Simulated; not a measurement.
# CH4OSe: single points with varied inputs

Aim: run CH4OSe under a spread of inputs, and see what each costs and gives.

Program: an electronic-structure code, Gaussian basis. Level of theory: the settings change from run to run. These are calculated values, not measurements.

## 1. The geometry

The structure was relaxed beforehand with PBE0-D4 in a triple-zeta def2 set.

SMILES `OC[SeH]`, 7 atoms, charge 0, spin multiplicity 1.

Atoms are counted from 1 here; the program's logs count them from 0.

Bond lengths: O1–C2 1.389 Å, O1–H4 0.961 Å, C2–Se3 1.972 Å, C2–H5 1.093 Å, C2–H6 1.089 Å, Se3–H7 1.469 Å. Angles: C2–O1–H4 109.0°, O1–C2–Se3 115.0°, O1–C2–H5 113.4°, O1–C2–H6 107.2°, Se3–C2–H5 106.5°, Se3–C2–H6 105.2°, H5–C2–H6 109.1°, C2–Se3–H7 94.9°.

## 2. r2SCANh/cc-pVDZ

This run has charge +1, multiplicity 2, D4 dispersion, high accuracy.

in.yaml reads:

```yaml
crystal:
  periodic: [false, false, false]
  atoms:
    - {symbol: O, position_ang: [-1.222557, 0.229581, -0.674686]}
    - {symbol: C, position_ang: [-0.123128, 0.502090, 0.128998]}
    - {symbol: Se, position_ang: [1.561806, -0.345219, -0.446035]}
    - {symbol: H, position_ang: [-1.354044, -0.721915, -0.711934]}
    - {symbol: H, position_ang: [-0.269840, 0.220871, 1.174866]}
    - {symbol: H, position_ang: [0.060869, 1.573544, 0.070830]}
    - {symbol: H, position_ang: [1.408193, -1.527052, 0.412361]}
basis:
  gaussian: {orbitals: cc-pVDZ}
total_charge: 1
magnetization: {spin_polarized: true, initial_magnetization: 1}
hamiltonian: {xc: {name: r2SCANh}, dispersion: d4}
accuracy: high
output: {forces: true}
```

Started as:

```sh
$ dft run in.yaml --threads 2 --pin off --events-out ev --progress --plain --max-ram 4352MiB
```

The log of the run, cut to the lines that bear on the results:

```text
Functional definition: r2SCANh
  name "r2SCANh"
  cite "Bursch, Neugebauer, Ehlert & Grimme, J. Chem. Phys. 156, 134105 (2022) doi:10.1063/5.0086040"
  cite "Furness, Kaplan, Ning, Perdew & Sun, J. Phys. Chem. Lett. 11, 8208 (2020) doi:10.1021/acs.jpclett.0c02405"
  cite "Furness, Kaplan, Ning, Perdew & Sun, J. Phys. Chem. Lett. 11, 9248 (2020) doi:10.1021/acs.jpclett.0c03077"
  parent r2scan
[...]
1692 factors; integrals over basis functions are off by at most 4.7e-9 eV
[...]
mean field -68486.34012855 eV, -2516.8265780157 hartree, gradient 6.7e-8 eV, S^2 0.755187; 3 other end points of the search recorded, 0 dependent functions left out
[...]
reference -68486.34012997 eV, -2516.8265780676 hartree; 26, 25 occupied and 49, 50 virtual orbitals, 1692 factors
Total energy: -68486.36157360 eV, -2516.8273661065 hartree
Atom 0 at    -1.222557     0.229581    -0.674686 Å, force     1.419609     0.073976    -0.292871 eV/Å
Atom 1 at    -0.123128     0.502090     0.128998 Å, force    -1.594162     0.643610     0.606485 eV/Å
Atom 2 at     1.561806    -0.345219    -0.446035 Å, force     0.408901    -0.074048    -0.716429 eV/Å
Atom 3 at    -1.354044    -0.721915    -0.711934 Å, force    -0.533497    -0.476711     0.110517 eV/Å
Atom 4 at    -0.269840     0.220871     1.174866 Å, force     0.080983    -0.184435     0.230873 eV/Å
Atom 5 at     0.060869     1.573544     0.070830 Å, force     0.191118     0.287919    -0.085221 eV/Å
Atom 6 at     1.408193    -1.527052     0.412361 Å, force     0.027048    -0.270310     0.146647 eV/Å
Dipole moment:     0.036985    -0.322909     0.360600 e Å
```

It took 15 s on 2 threads of Arm Neoverse V2, shared host; peak memory 0.47 GiB.

Largest force 1.823 eV/Å, ⟨S²⟩ 0.755.

## 3. CCSD(T)/ANO-RCC-VTZP

Options: atoms shaken by 0.08 Å, the search for lower states set to full.

in.yaml reads:

```yaml
crystal:
  periodic: [false, false, false]
  atoms:
    - {symbol: O, position_ang: [-1.207638, 0.265685, -0.638115]}
    - {symbol: C, position_ang: [-0.037434, 0.401043, 0.210272]}
    - {symbol: Se, position_ang: [1.665021, -0.328718, -0.325589]}
    - {symbol: H, position_ang: [-1.286516, -0.798792, -0.717509]}
    - {symbol: H, position_ang: [-0.287642, 0.221978, 1.074302]}
    - {symbol: H, position_ang: [0.081478, 1.476420, -0.027370]}
    - {symbol: H, position_ang: [1.340297, -1.594940, 0.290716]}
basis:
  gaussian: {orbitals: ANO-RCC-VTZP}
hamiltonian: {xc: {name: HF}}
correlation: {method: ccsd_t}
scf: {lower_state_search: full}
```

Same command.

The log of the run, cut to the lines that bear on the results:

```text
Functional definition: HF
  name "HF"
  cite "Fock, Z. Phys. 61, 126 (1930) doi:10.1007/BF01340294"
  parent pbe
[...]
974 factors; integrals over basis functions are off by at most 1.1e-3 eV
[...]
mean field -69204.29398838 eV, -2543.2108957175 hartree, gradient 1.7e-6 eV, S^2 0.000000; 0 other end points of the search recorded, 0 dependent functions left out
11 core orbitals not correlated: weight in the atoms' cores, before any rotation towards them, 1.000 or more for the frozen orbitals, at most 0.000 for the correlated occupied ones
reference -69204.29398838 eV, -2543.2108957175 hartree; 15, 15 occupied and 133, 133 virtual orbitals, 974 factors
second order -17.73010125 eV of doubles, -0.00000000 eV of singles
cycle   1  -17.79732236 eV  change   -6.7e-2 eV  update   9.4e-2
[...]
cycle   9  -18.35165374 eV  change   -2.6e-5 eV  update   3.7e-5
perturbative correction -0.75273593 eV, -0.0276625352 hartree
Total energy: -69223.39837804 eV, -2543.9129690883 hartree
Relativity: scalar
```

Run time: 40 s. Hardware: 2 threads of Arm Neoverse V2, shared host; peak memory 1.2 GiB.

T1 0.011.

## 4. rPW86-PBE/def2-SVPD

Set apart from the defaults: charge +1, multiplicity 2, restricted open-shell orbitals, density fitting with def2-universal-jkfit, rVV10 dispersion, the search for lower states set to light.

in.yaml reads:

```yaml
crystal:
  periodic: [false, false, false]
  atoms:
    - {symbol: O, position_ang: [-1.222557, 0.229581, -0.674686]}
    - {symbol: C, position_ang: [-0.123128, 0.502090, 0.128998]}
    - {symbol: Se, position_ang: [1.561806, -0.345219, -0.446035]}
    - {symbol: H, position_ang: [-1.354044, -0.721915, -0.711934]}
    - {symbol: H, position_ang: [-0.269840, 0.220871, 1.174866]}
    - {symbol: H, position_ang: [0.060869, 1.573544, 0.070830]}
    - {symbol: H, position_ang: [1.408193, -1.527052, 0.412361]}
basis:
  gaussian: {orbitals: def2-SVPD, fitting: {mean_field: def2-universal-jkfit}}
total_charge: 1
magnetization: {spin_polarized: false, initial_magnetization: 1}
hamiltonian: {xc: {name: rPW86-PBE}, dispersion: rvv10}
scf: {lower_state_search: light}
output: {forces: true}
```

Launched as before.

The log of the run, cut to the lines that bear on the results:

```text
Functional definition: rPW86-PBE+rVV10
  name "rPW86-PBE+rVV10"
  cite "Murray, Lee & Langreth, J. Chem. Theory Comput. 5, 2754 (2009) doi:10.1021/ct900365q"
  cite "Perdew, Burke & Ernzerhof, Phys. Rev. Lett. 77, 3865 (1996) doi:10.1103/PhysRevLett.77.3865"
  cite "Vydrov & Van Voorhis, J. Chem. Phys. 133, 244103 (2010) doi:10.1063/1.3521275"
  cite "Sabatini, Gorni & de Gironcoli, Phys. Rev. B 87, 041108(R) (2013) doi:10.1103/PhysRevB.87.041108"
  parent "pbe"
[...]
490 factors; integrals over basis functions are off by at most 3.2e-1 eV
[...]
mean field -68502.83478034 eV, -2517.4327452886 hartree, gradient 1.5e-5 eV, S^2 0.750000; 4 other end points of the search recorded, 0 dependent functions left out
[...]
reference -68502.83491464 eV, -2517.4327502238 hartree; 26, 25 occupied and 90, 91 virtual orbitals, 490 factors
Total energy: -68502.83491464 eV, -2517.4327502238 hartree
Atom 0 at    -1.222557     0.229581    -0.674686 Å, force     0.889427     0.215299    -0.610431 eV/Å
Atom 1 at    -0.123128     0.502090     0.128998 Å, force    -0.839594     0.794157     1.002055 eV/Å
Atom 2 at     1.561806    -0.345219    -0.446035 Å, force     0.579484     0.082183    -1.131298 eV/Å
Atom 3 at    -1.354044    -0.721915    -0.711934 Å, force    -0.676633    -0.920450    -0.051579 eV/Å
Atom 4 at    -0.269840     0.220871     1.174866 Å, force    -0.116182    -0.154642     0.414574 eV/Å
Atom 5 at     0.060869     1.573544     0.070830 Å, force     0.171583     0.522792    -0.031718 eV/Å
Atom 6 at     1.408193    -1.527052     0.412361 Å, force    -0.008084    -0.539339     0.408398 eV/Å
Dipole moment:    -0.026912    -0.267656     0.330449 e Å
```

It took 13 s on 2 threads of Arm Neoverse V2, shared host.

Largest force 1.530 eV/Å.

## 5. wB97X-V/def2-SVPD

Set apart from the defaults: charge +1, multiplicity 2, the search for lower states set to off.

in.yaml: that of step 4 with these lines changed.

```diff
@@ -11,7 +11,7 @@
 basis:
-  gaussian: {orbitals: def2-SVPD, fitting: {mean_field: def2-universal-jkfit}}
+  gaussian: {orbitals: def2-SVPD}
 total_charge: 1
-magnetization: {spin_polarized: false, initial_magnetization: 1}
-hamiltonian: {xc: {name: rPW86-PBE}, dispersion: rvv10}
-scf: {lower_state_search: light}
+magnetization: {spin_polarized: true, initial_magnetization: 1}
+hamiltonian: {xc: {name: wB97X-V}}
+scf: {lower_state_search: off}
 output: {forces: true}
```

Same command.

The log of the run, cut to the lines that bear on the results:

```text
Functional definition: wB97X-V
  name "wB97X-V"
  cite "Mardirossian & Head-Gordon, Phys. Chem. Chem. Phys. 16, 9904 (2014) doi:10.1039/C3CP54374A"
  cite "Becke, J. Chem. Phys. 107, 8554 (1997) doi:10.1063/1.475007"
  cite "Vydrov & Van Voorhis, J. Chem. Phys. 133, 244103 (2010) doi:10.1063/1.3521275"
[...]
      + integral(e_c_pw_opposite_spin*poly(b97_u_opposite, cos0, cos1)) + vv10(b, c)
[...]
1131 factors; integrals over basis functions are off by at most 1.1e-3 eV
368 factors; integrals over basis functions are off by at most 1.4e-5 eV
[...]
mean field -68472.09894998 eV, -2516.3032243561 hartree, gradient 5.9e-6 eV, S^2 0.753417; 0 other end points of the search recorded, 0 dependent functions left out
[...]
reference -68472.09894736 eV, -2516.3032242600 hartree; 26, 25 occupied and 90, 91 virtual orbitals, 1131 factors
Total energy: -68472.09894736 eV, -2516.3032242600 hartree
Atom 0 at    -1.222557     0.229581    -0.674686 Å, force     1.365935    -0.182800    -0.034738 eV/Å
Atom 1 at    -0.123128     0.502090     0.128998 Å, force    -1.334213     0.550925     0.175408 eV/Å
Atom 2 at     1.561806    -0.345219    -0.446035 Å, force     0.314014    -0.009574    -0.480430 eV/Å
Atom 3 at    -1.354044    -0.721915    -0.711934 Å, force    -0.638951    -0.298152    -0.006721 eV/Å
Atom 4 at    -0.269840     0.220871     1.174866 Å, force     0.051740    -0.201388     0.317539 eV/Å
Atom 5 at     0.060869     1.573544     0.070830 Å, force     0.206643     0.383967    -0.056572 eV/Å
Atom 6 at     1.408193    -1.527052     0.412361 Å, force     0.034832    -0.242978     0.085515 eV/Å
Dipole moment:     0.175388    -0.335336     0.356474 e Å
Checks for a lower state left out: stability, starts, cluster_reference, orbital_swaps, neighbouring_geometries, increment
```

Run time: 9 s. Hardware: 2 threads of Arm Neoverse V2, shared host.

Largest force 1.454 eV/Å, ⟨S²⟩ 0.753.

## 6. PBEsol/cc-pVDZ

Options: unrestricted orbitals, atoms shaken by 0.08 Å, a grid of angular degree 47, finite nuclei, D4 dispersion.

in.yaml reads:

```yaml
crystal:
  periodic: [false, false, false]
  atoms:
    - {symbol: O, position_ang: [-1.202337, 0.182354, -0.642841]}
    - {symbol: C, position_ang: [-0.093203, 0.336477, 0.156067]}
    - {symbol: Se, position_ang: [1.591698, -0.487862, -0.514261]}
    - {symbol: H, position_ang: [-1.301138, -0.759088, -0.752565]}
    - {symbol: H, position_ang: [-0.188374, 0.196558, 1.223858]}
    - {symbol: H, position_ang: [0.111203, 1.618228, 0.115186]}
    - {symbol: H, position_ang: [1.452389, -1.551076, 0.428118]}
basis:
  gaussian: {orbitals: cc-pVDZ, final_grid: {core_spheres: 20, valence_spheres: 16, degree: 47}, nuclear_model: gaussian}
magnetization: {spin_polarized: true, initial_magnetization: 0}
hamiltonian: {xc: {name: PBEsol}, dispersion: d4}
output: {forces: true}
```

Launched as before.

The log of the run, cut to the lines that bear on the results:

```text
Functional definition: PBEsol
  name "PBEsol"
  cite "Perdew et al., Phys. Rev. Lett. 100, 136406 (2008) doi:10.1103/PhysRevLett.100.136406"
  cite "Perdew, Burke & Ernzerhof, Phys. Rev. Lett. 77, 3865 (1996) doi:10.1103/PhysRevLett.77.3865"
  parent pbesol
[...]
931 factors; their error is unknown
[...]
mean field -68427.91310172 eV, -2514.6794243828 hartree, gradient 2.1e-5 eV, S^2 0.000000; 0 other end points of the search recorded, 0 dependent functions left out
[...]
reference -68427.91312854 eV, -2514.6794253685 hartree; 26, 26 occupied and 49, 49 virtual orbitals, 931 factors
Total energy: -68427.94631128 eV, -2514.6806448116 hartree
Atom 0 at    -1.202337     0.182354    -0.642841 Å, force    -0.033507     0.729210     0.229788 eV/Å
Atom 1 at    -0.093203     0.336477     0.156067 Å, force     1.048720     4.960401    -1.322451 eV/Å
Atom 2 at     1.591698    -0.487862    -0.514261 Å, force    -0.209570     0.992917    -0.585820 eV/Å
Atom 3 at    -1.301138    -0.759088    -0.752565 Å, force    -0.393716    -1.482429    -0.288137 eV/Å
Atom 4 at    -0.188374     0.196558     1.223858 Å, force    -0.207938    -0.789766     1.074769 eV/Å
Atom 5 at     0.111203     1.618228     0.115186 Å, force    -0.250323    -3.218501     0.042119 eV/Å
Atom 6 at     1.452389    -1.551076     0.428118 Å, force     0.046333    -1.191831     0.849732 eV/Å
Dipole moment:    -0.110266    -0.249672     0.242678 e Å
```

It took 2.6 s on 2 threads of Arm Neoverse V2, shared host.

Largest force 5.240 eV/Å, dipole 1.75 D, ⟨S²⟩ 0.000.

(Part 1 of 2 ends here.)
